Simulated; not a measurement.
**Er4Cl: what a guessed cell relaxes into**

Where does this trial cell of Er4Cl go when cell and atoms are let free?

Method: DFT PBE, scalar-relativistic, plane waves, PAW; 4f electrons in the core of a trivalent norm-conserving potential.

## (1) The structure to begin with

The structure is cubic, space group Pm-3m (No. 221). Conventional cell: a = 4.988 Å, b = 4.988 Å, c = 4.988 Å, α = 90.00°, β = 90.00°, γ = 90.00°. Er (site symmetry 4/mmm) is surrounded by 2 Cl at 2.49 Å. Er (site symmetry m-3m) is surrounded by 12 Er at 3.53 Å. Cl (site symmetry m-3m) has 6 Er at 2.49 Å in its first shell of neighbours.

Structure file:

```cif
data_structure
_symmetry_space_group_name_H-M 'P 1'
_symmetry_Int_Tables_number 1
_cell_length_a 4.9878
_cell_length_b 4.9878
_cell_length_c 4.9878
_cell_angle_alpha 90.000
_cell_angle_beta 90.000
_cell_angle_gamma 90.000
_cell_volume 124.09
loop_
_atom_site_label
_atom_site_type_symbol
_atom_site_fract_x
_atom_site_fract_y
_atom_site_fract_z
_atom_site_occupancy
Er1 Er 0.50000 0.00000 0.00000 1
Er2 Er 0.00000 0.50000 0.00000 1
Er3 Er 0.00000 0.00000 0.50000 1
Er4 Er 0.50000 0.50000 0.50000 1
Cl1 Cl 0.00000 0.00000 0.00000 1
```

Recipe of the guess: species swapped into a database cell of Co4N (Pm-3m, No. 221), with Er on the Co sites and Cl on the N sites. Its size is a rough estimate.

## (2) A first look at the guess

input.yaml

```yaml
crystal:
  lattice:
    - [4.98778388, 0.0, 0.0]
    - [0.0, 4.98778388, 0.0]
    - [0.0, 0.0, 4.98778388]
  atoms:
    - { symbol: Er, position: [0.5, 0.0, 0.0] }
    - { symbol: Er, position: [0.0, 0.5, 0.0] }
    - { symbol: Er, position: [0.0, 0.0, 0.5] }
    - { symbol: Er, position: [0.5, 0.5, 0.5] }
    - { symbol: Cl, position: [0.0, 0.0, 0.0] }
basis:
  ecutwfc: 770
kpoints:
  mp_grid: { grid: [4, 4, 4] }
hamiltonian:
  xc: pbe
  pseudopotentials:
    kind: paw
    paw: { Er: "pseudopotentials/pbe/nc/lanthanide_3plus/Er.nc.paw" }
scf:
  occupations: { method: gaussian, width: 0.1 }
  lower_state_search: "off"
output:
  forces: true
  stress: true
  eigenvalues: true
```

The run is started by

```
> dft run input.yaml --threads 1 --pin off --max-ram 2560MiB --backend cpu --events-out ev --progress --plain --runs-dir out
```

Standard output (excerpt; [...] marks lines left out):

```text
[...]
SCF converged after 8 iterations
Free energy (F): -5994.719904 eV
[...]
E sigma→0 (E₀):  -5994.704486 eV
Entropy (-TS):   -0.030836 eV (-6.167 meV/atom)
Fermi energy:    11.518838 eV
[...]
--- Forces (eV/Å), atoms counted from 1 ---
  atom   1  Er     0.00000000    -0.00000000    -0.00000000
  atom   2  Er     0.00000000    -0.00000000     0.00000000
  atom   3  Er     0.00000000    -0.00000000    -0.00000000
  atom   4  Er     0.00000000    -0.00000000     0.00000000
  atom   5  Cl    -0.00000000    -0.00000000    -0.00000000
[...]
--- Stress (GPa, compression-positive) ---
        8.507338       0.000000       0.000000
       -0.000000       8.507338       0.000000
        0.000000       0.000000       8.507338
  P = ⅓ Tr σ = 8.5073 GPa (85.073 kbar)
--- Band table (eV; the first three rows and the last of 10) ---
[...]
```

Wall time 6.1 s (1 thread of Arm Neoverse V1, shared host); peak memory 0.41 GiB.

Read-out: pressure 8.5 GPa, largest force 0.00 eV/Å, gap on this mesh none (metal). A cheap, loose relaxation comes first.

## (3) A loose first relaxation

Changes to input.yaml since step 2:

```diff
@@ -27 +27,6 @@
   eigenvalues: true
+relax:
+  adjacent_minimum: "off"
+  f_tol: 0.04
+  max_steps: 70
+  cell: { stress_tol: 0.4 }
```

The run is started by

```
> dft run input.yaml --threads 1 --pin off --max-ram 2560MiB --backend cpu --events-out ev --progress --plain --runs-dir out
```

Standard output:

```text
Warning: RAYON_NUM_THREADS=1 ignored (pool sized by the plan → 1); use --threads N
Er: read from a norm-conserving record beside PAW files; such a site has no one-centre terms, and under a hybrid no exact exchange with its core (scaled_semilocal), whatever hamiltonian.pseudopotentials.frozen_core_exchange says
Engine: dft, aarch64-unknown-linux-gnu
Pseudopotentials: kind: paw
Pseudopotential: Er, nc, valence charge 11, recommended cutoff 761.918815 eV (normal), <dir>
Pseudopotential: Cl, paw, valence charge 7, recommended cutoff 420 eV (normal), Cl.paw
Functional definition: PBE
  parameter kappa = 0.804
  parameter beta = 0.06672455060314922
  exchange = pbe_x(kappa = kappa, mu = beta*pi^2/3)
  correlation = pbe_c(beta = beta)
Crystal: 5 atoms, lattice volume = 124.086 Å³
Basis set: ecut = 770 eV, 6031 PW (Γ), exchange–correlation on 96×96×96 points (8 copies of the dense FFT grid, shifted against one another)
Bands: 31, of which v1, the nominal top of the filled ones, is band 26 counted from 1 (25 counted from 0)
Symmetry: 48 space group operations
Space group: Pm-3m (ITA 221), of the structure as read, at distance tolerance 5.0e-5 Å
k-points: 10 of 64
Non-local potential: Er, projectors of the file, l = 0: 2, l = 1: 2, l = 2: 2, l = 3: 1
Non-local potential: Cl, projectors of the file, l = 0: 2, l = 1: 2, l = 2: 2
PAW form: soft (Blöchl's): semilocal exchange-correlation on the pseudo side does not see the compensation charge
PAW one-centre angular grid: Cl, 110 points (default); XC on 64 Gauss nodes
Initial density: superposition of atomic densities (chi_scale 0.1, normalization cell, long waves kept (reshape's long-wave potential 0.01 eV rms))
Initial wavefunctions: pseudopotential atomic-orbital guess
Functional: x = pbe(κ = 0.804, μ = 0.2195149727645171), c = pbe(β = 0.06672455060314922)
SCF iter   1: F=—  HF=-5998.815623 eV  |F-HF|=—  |Δ(HF+E_count)|=         —  Δρ=6.33e-2  dr2=1.59e1  ethr=3.10e-3  ⟨swp⟩=7.4  Hψ=1367  notcnv=0
preconditioner: auto → Kerker (q_TF=auto, 2.353 Å⁻¹)  [metal: Δε(μ)=0.043 eV  Ē_g=3.658 eV  σ=0.100 eV  W_gap=0.23  n_scr=26 (ndim 8)  ℏωp=13.8 eV  f_vac=0.000  D(μ)=10.53/eV (n_scr^D=122)]
SCF iter   2: F=—  HF=-5995.775045 eV  |F-HF|=—  |Δ(HF+E_count)|=    3.04e0  Δρ=2.76e-2  dr2=3.77e0  ethr=3.10e-3  ⟨swp⟩=3.5  Hψ=663  notcnv=0  defer=3
SCF iter   3: F=—  HF=-5994.775235 eV  |F-HF|=—  |Δ(HF+E_count)|=    1.00e0  Δρ=8.46e-3  dr2=2.32e-1  ethr=3.10e-3  ⟨swp⟩=3.4  Hψ=577  notcnv=0  defer=4
SCF iter   4: F=—  HF=-5994.723689 eV  |F-HF|=—  |Δ(HF+E_count)|=   5.15e-2  Δρ=2.29e-3  dr2=1.96e-2  ethr=4.54e-4  ⟨swp⟩=3.0  Hψ=550  notcnv=0  defer=5
SCF iter   5: F=—  HF=-5994.720240 eV  |F-HF|=—  |Δ(HF+E_count)|=   3.45e-3  Δρ=7.51e-4  dr2=1.43e-3  ethr=3.85e-5  ⟨swp⟩=2.0  Hψ=389  notcnv=0  defer=5
SCF iter   6: F=—  HF=-5994.719964 eV  |F-HF|=—  |Δ(HF+E_count)|=   2.75e-4  Δρ=1.20e-4  dr2=3.18e-5  ethr=2.80e-6  ⟨swp⟩=2.3  Hψ=406  notcnv=0  defer=5
SCF iter   7: F=—  HF=-5994.719904 eV  |F-HF|=—  |Δ(HF+E_count)|=   6.00e-5  Δρ=2.23e-5  dr2=1.07e-6  ethr=6.24e-8  ⟨swp⟩=2.0  Hψ=560  notcnv=0  defer=5
SCF iter   8: F=-5994.719904 eV  HF=-5994.719904 eV  |F-HF|=1.24e-8  |Δ(HF+E_count)|=   8.78e-8  Δρ=3.31e-6  dr2=2.32e-8  ethr=1.96e-10  ⟨swp⟩=13.0  Hψ=1721  notcnv=0
SCF 1 converged in 8 iterations: F = -5994.719904 eV  dr2 = 2.32e-8
relax step   1: F+E_penalty+E_count = -5994.71990427 eV  Δ(F+E_penalty+E_count) = +0.000e0 eV  max|allowed force component| = 1.236e-29 eV/Å  Δτ_max = 0.0000 Å  P = +8.507 GPa  Ω = 124.086 Å³  (8 SCF iters, dr2 threshold 1.00e-7 eV, accepted)
Crystal: 5 atoms, lattice volume = 143.386 Å³
Basis set: ecut = 770 eV, 6979 PW (Γ), exchange–correlation on 96×96×96 points (8 copies of the dense FFT grid, shifted against one another)
Initial density: handed on by an earlier stage of this run
Initial wavefunctions: those handed on with the density
iter 1 solved again at ethr=1.18e-4 eV; its pass at ethr=3.10e-3 eV (dr2=6.04e-2 eV) is discarded
SCF iter   1: F=—  HF=-5995.108375 eV  |F-HF|=—  |Δ(HF+E_count)|=         —  Δρ=4.57e-3  dr2=5.90e-2  ethr=1.18e-4  ⟨swp⟩=2.3  Hψ=2186  notcnv=0
preconditioner: auto → Resta (q_TF=auto, 2.297 Å⁻¹)  ε∞=8.6  [insulator: Δε(μ)=0.152 eV  Ē_g=4.627 eV  σ=0.100 eV  W_gap=0.63  n_scr=26 (ndim 8)  ℏωp=12.8 eV  f_vac=0.000  D(μ)=4.84/eV (n_scr^D=32)  ε∞_Penn≈8.6]
SCF iter   2: F=—  HF=-5995.095343 eV  |F-HF|=—  |Δ(HF+E_count)|=   1.30e-2  Δρ=2.45e-3  dr2=1.25e-2  ethr=1.16e-4  ⟨swp⟩=2.0  Hψ=395  notcnv=0
SCF iter   3: F=—  HF=-5995.092424 eV  |F-HF|=—  |Δ(HF+E_count)|=   2.92e-3  Δρ=6.25e-4  dr2=4.96e-4  ethr=2.45e-5  ⟨swp⟩=2.0  Hψ=408  notcnv=0
SCF iter   4: F=—  HF=-5995.092340 eV  |F-HF|=—  |Δ(HF+E_count)|=   8.39e-5  Δρ=6.89e-5  dr2=4.83e-6  ethr=9.73e-7  ⟨swp⟩=2.2  Hψ=533  notcnv=0
SCF iter   5: F=-5995.092342 eV  HF=-5995.092342 eV  |F-HF|=1.66e-7  |Δ(HF+E_count)|=   2.24e-6  Δρ=1.26e-5  dr2=3.43e-7  ethr=9.80e-10  ⟨swp⟩=10.6  Hψ=1669  notcnv=0
SCF 2 converged in 5 iterations: F = -5995.092342 eV  dr2 = 3.43e-7
relax step   2: F+E_penalty+E_count = -5995.09234207 eV  Δ(F+E_penalty+E_count) = -3.724e-1 eV  max|allowed force component| = 6.390e-30 eV/Å  Δτ_max = 0.0000 Å  P = -1.213 GPa  Ω = 143.386 Å³  energy of the carried Pulay correction = -8.076e-4 eV  (5 SCF iters, dr2 threshold 5.00e-7 eV, accepted)
Crystal: 5 atoms, lattice volume = 140.657 Å³
Basis set: ecut = 770 eV, 6859 PW (Γ), exchange–correlation on 96×96×96 points (8 copies of the dense FFT grid, shifted against one another)
iter 1 solved again at ethr=3.24e-6 eV; its pass at ethr=3.10e-3 eV (dr2=1.65e-3 eV) is discarded
SCF iter   1: F=—  HF=-5995.105190 eV  |F-HF|=—  |Δ(HF+E_count)|=         —  Δρ=6.82e-4  dr2=1.54e-3  ethr=3.24e-6  ⟨swp⟩=2.5  Hψ=1947  notcnv=0
preconditioner: auto → Resta (q_TF=auto, 2.304 Å⁻¹)  ε∞=9.0  [insulator: Δε(μ)=0.167 eV  Ē_g=4.570 eV  σ=0.100 eV  W_gap=0.67  n_scr=26 (ndim 8)  ℏωp=12.9 eV  f_vac=0.000  D(μ)=4.84/eV (n_scr^D=32)  ε∞_Penn≈9.0]
SCF iter   2: F=—  HF=-5995.104832 eV  |F-HF|=—  |Δ(HF+E_count)|=   3.57e-4  Δρ=3.39e-4  dr2=3.01e-4  ethr=3.02e-6  ⟨swp⟩=2.0  Hψ=393  notcnv=0
SCF iter   3: F=—  HF=-5995.104693 eV  |F-HF|=—  |Δ(HF+E_count)|=   1.39e-4  Δρ=9.95e-5  dr2=1.17e-5  ethr=5.90e-7  ⟨swp⟩=2.0  Hψ=405  notcnv=0
SCF iter   4: F=-5995.104693 eV  HF=-5995.104693 eV  |F-HF|=8.40e-8  |Δ(HF+E_count)|=   1.94e-7  Δρ=1.37e-5  dr2=2.22e-7  ethr=9.80e-10  ⟨swp⟩=7.0  Hψ=1793  notcnv=0
SCF 3 converged in 4 iterations: F = -5995.104693 eV  dr2 = 2.22e-7
relax step   3: F+E_penalty+E_count = -5995.10469259 eV  Δ(F+E_penalty+E_count) = -1.235e-2 eV  max|allowed force component| = 3.997e-30 eV/Å  Δτ_max = 0.0000 Å  P = -0.208 GPa  Ω = 140.657 Å³  energy of the carried Pulay correction = -7.005e-4 eV  (4 SCF iters, dr2 threshold 5.00e-7 eV, accepted)
Initial wavefunctions: pseudopotential atomic-orbital guess (no wavefunctions were taken with the density)
iter 1 solved again at ethr=1.09e-7 eV; its pass at ethr=3.10e-3 eV (dr2=5.58e-5 eV) is discarded
SCF iter   1: F=—  HF=-5995.107697 eV  |F-HF|=—  |Δ(HF+E_count)|=         —  Δρ=1.64e-4  dr2=2.27e-6  ethr=1.09e-7  ⟨swp⟩=4.0  Hψ=2468  notcnv=0
preconditioner: auto → Resta (q_TF=auto, 2.304 Å⁻¹)  ε∞=8.9  [insulator: Δε(μ)=0.169 eV  Ē_g=4.584 eV  σ=0.100 eV  W_gap=0.67  n_scr=26 (ndim 8)  ℏωp=12.9 eV  f_vac=0.000  D(μ)=4.81/eV (n_scr^D=32)  ε∞_Penn≈8.9]
SCF iter   2: F=—  HF=-5995.107926 eV  |F-HF|=—  |Δ(HF+E_count)|=   2.29e-4  Δρ=8.46e-5  dr2=6.08e-7  ethr=4.45e-9  ⟨swp⟩=2.8  Hψ=525  notcnv=0
SCF iter   3: F=-5995.107929 eV  HF=-5995.107929 eV  |F-HF|=1.55e-9  |Δ(HF+E_count)|=   3.22e-6  Δρ=1.93e-6  dr2=2.72e-9  ethr=6.27e-12  ⟨swp⟩=6.7  Hψ=1801  notcnv=0
SCF 4 converged in 3 iterations: F = -5995.107929 eV  dr2 = 2.72e-9
relax step   4: F+E_penalty+E_count = -5995.10792936 eV  Δ(F+E_penalty+E_count) = -3.237e-3 eV  max|allowed force component| = 5.752e-30 eV/Å  Δτ_max = 0.0000 Å  P = -0.144 GPa  Ω = 140.657 Å³  stress off target by 1.44e-1 GPa  SCF on the basis re-selected at this cell (its energy is not comparable with the rows above)  (3 SCF iters)
basis re-selected at this cell: Δ(F+E_penalty+E_count) = -3.237e-3 eV, ΔP = +0.064 GPa vs the last step (what re-selecting the basis moved, of the pressure what is left beyond the Pulay correction that the steps carried, after the strain that the cell walked since its last selection, with what the two solves' SCF thresholds leave and, on support functions, any second-order correction that the steps lacked; it is no measure of the basis error at this ecutwfc). This SCF's stress stands 1.44e-1 GPa from its target on what of the cell is left free (relax.cell.stress_tol is 4.00e-1 GPa) and its largest allowed force component is 5.75e-30 eV/Å (relax.f_tol is 4.00e-2 eV/Å): within both
SCF converged after 3 iterations
Free energy (F): -5995.107929 eV
Harris-Foulkes:  -5995.107929 eV  (|F-HF|=1.55e-9)
Internal energy: -5995.083885 eV  (E = F + TS)
E sigma→0 (E₀):  -5995.095907 eV
Entropy (-TS):   -0.024044 eV (-4.809 meV/atom)
Fermi energy:    9.987897 eV
--- Per-component energies (eV) ---
  E_band       = -587.004123
  E_kinetic    = 1378.281113
  E_local      = -2699.968675  (includes V_loc(G=0)·N_el)
  E_nonlocal   = 4.401996
  E_hartree    = 840.189174
  E_xc         = -1361.439702
  E_vxc        = -952.818749  (∫ρ·V_xc dr)
  E_paw        = -659.616358  (= ΣΔE_a)
  E_vpaw       = 2.721157  (= ΣTr[D̂ρ^β])
  E_aug_tail   = 0.000006  (compensation charges beyond the density's cutoff)
  E_ewald      = -3496.931439
  E_smearing   = -0.024044  (= −TS)
  E_closure    = -0.000000  (closes the sum)
  Σ components = -5995.107929   (vs F -5995.107929, Δ=0.00e0)
--- Forces (eV/Å), atoms counted from 1 ---
  atom   1  Er    -0.00000000    -0.00000000     0.00000000
  atom   2  Er     0.00000000    -0.00000000    -0.00000000
  atom   3  Er     0.00000000    -0.00000000    -0.00000000
  atom   4  Er    -0.00000000     0.00000000     0.00000000
  atom   5  Cl    -0.00000000     0.00000000     0.00000000
  max |Σ_I F_I| component: 5.92e-30 eV/Å
--- Stress (GPa, compression-positive) ---
       -0.143892      -0.000000       0.000000
       -0.000000      -0.143892      -0.000000
        0.000000      -0.000000      -0.143892
  P = ⅓ Tr σ = -0.1439 GPa (-1.439 kbar)
--- Band table (eV; the first three rows and the last of 10) ---
  k-point 0: bands = ["-41.1820", "-40.8856", "-40.8607", "-40.8607", "-15.0531", "-15.0531", "-15.0531", "-14.9187", "-14.9187", "-14.9187", "-14.6384", "-14.6384", "-14.6384", "-14.5843", "-14.5843", "-14.5843", "-9.0737", "3.4060", "3.4060", "3.4060", "5.5445", "8.4988", "8.4988", "8.8365", "8.8365", "8.8365", "11.6204", "11.6204", "11.6204", "12.2307", "12.2307"]
  k-point 1: bands = ["-41.1818", "-40.8825", "-40.8639", "-40.8607", "-15.0396", "-15.0262", "-15.0262", "-14.9409", "-14.9273", "-14.9273", "-14.6425", "-14.6425", "-14.6403", "-14.6358", "-14.6001", "-14.6001", "-8.8777", "2.6432", "3.3326", "3.3326", "6.0803", "8.4750", "8.9205", "9.0661", "9.2471", "9.2471", "11.1054", "11.5512", "11.7279", "11.7279", "12.2749"]
  k-point 2: bands = ["-41.1816", "-40.8776", "-40.8688", "-40.8607", "-15.0369", "-14.9726", "-14.9726", "-14.9629", "-14.9629", "-14.9473", "-14.6903", "-14.6423", "-14.6370", "-14.6370", "-14.6252", "-14.6252", "-8.6753", "2.0017", "3.2634", "3.2634", "7.1330", "7.6445", "9.4467", "9.5616", "9.8424", "9.8424", "10.4786", "11.1910", "11.1910", "11.6274", "12.1509"]
  k-point 9: bands = ["-41.1814", "-40.8689", "-40.8689", "-40.8689", "-15.5006", "-15.0341", "-15.0341", "-15.0341", "-14.7565", "-14.7565", "-14.6895", "-14.6895", "-14.6895", "-14.5517", "-14.5517", "-14.5517", "-7.9473", "1.7723", "1.7723", "1.7723", "7.9645", "9.0998", "9.0998", "9.0998", "10.2975", "10.2975", "10.2975", "11.7625", "11.7625", "11.7625", "11.8898"]
--- Relaxed structure (3 steps of the walk, 3 accepted, 1 SCFs on fresh bases) ---
  F+E_penalty+E_count = -5995.10792936 eV   max|allowed force component| = 5.752e-30 eV/Å   (the final SCF, on the basis selected at the relaxed cell)
  cell:  # Å, volume = 140.6574 Å³
    - [5.20060924901107, 1.8291319029115233e-33, 1.5407439555097885e-33]
    - [1.8291319029115233e-33, 5.200609249011069, 6.419766481290785e-35]
    - [1.5407439555097885e-33, 6.419766481290785e-35, 5.20060924901107]
  atoms:
    - { symbol: Er, position: [0.5, 1.528428833298444e-36, 1.0457670964782736e-36] }
    - { symbol: Er, position: [-2.7350831754105892e-36, 0.5, 2.413308684180647e-37] }
    - { symbol: Er, position: [-1.9306469473499807e-36, 1.1262107192954206e-36, 0.5] }
    - { symbol: Er, position: [0.5, 0.5, 0.5] }
    - { symbol: Cl, position: [1.9789131210268467e-35, 2.3328650613689146e-36, -1.7697597017353984e-36] }
```

Wall time 25 s (1 thread of Arm Neoverse V1, shared host); peak memory 0.44 GiB.

Relaxation path:

| step | energy from step 1 (eV/cell) | largest force component (eV/Å) | pressure (GPa) | volume (Å³) |
| --- | --- | --- | --- | --- |
| 1 | 0.0000 | 0.0000 | 8.51 | 124.09 |
| 2 | -0.3724 | 0.0000 | -1.21 | 143.39 |
| 3 | -0.3848 | 0.0000 | -0.21 | 140.66 |
| 4 | -0.3880 | 0.0000 | -0.14 | 140.66 |

Step 1 is the start. Step 4 repeats the geometry before it on a plane-wave basis chosen anew for that cell, so its energy need not be comparable with the rows above.

|  | before | after | change |
| --- | --- | --- | --- |
| a (Å) | 4.988 | 5.201 | +4.3 % |
| b (Å) | 4.988 | 5.201 | +4.3 % |
| c (Å) | 4.988 | 5.201 | +4.3 % |
| volume (Å³/atom) | 24.82 | 28.13 | +13.4 % |
| shortest distance (Å) | 2.494 | 2.600 | +4.3 % |
| space group (0.01 Å) | Pm-3m | Pm-3m | same |

The run keeps the 48 symmetry operations of the start, so it could not have lowered the symmetry.

(Part 1 of 2 ends here.)
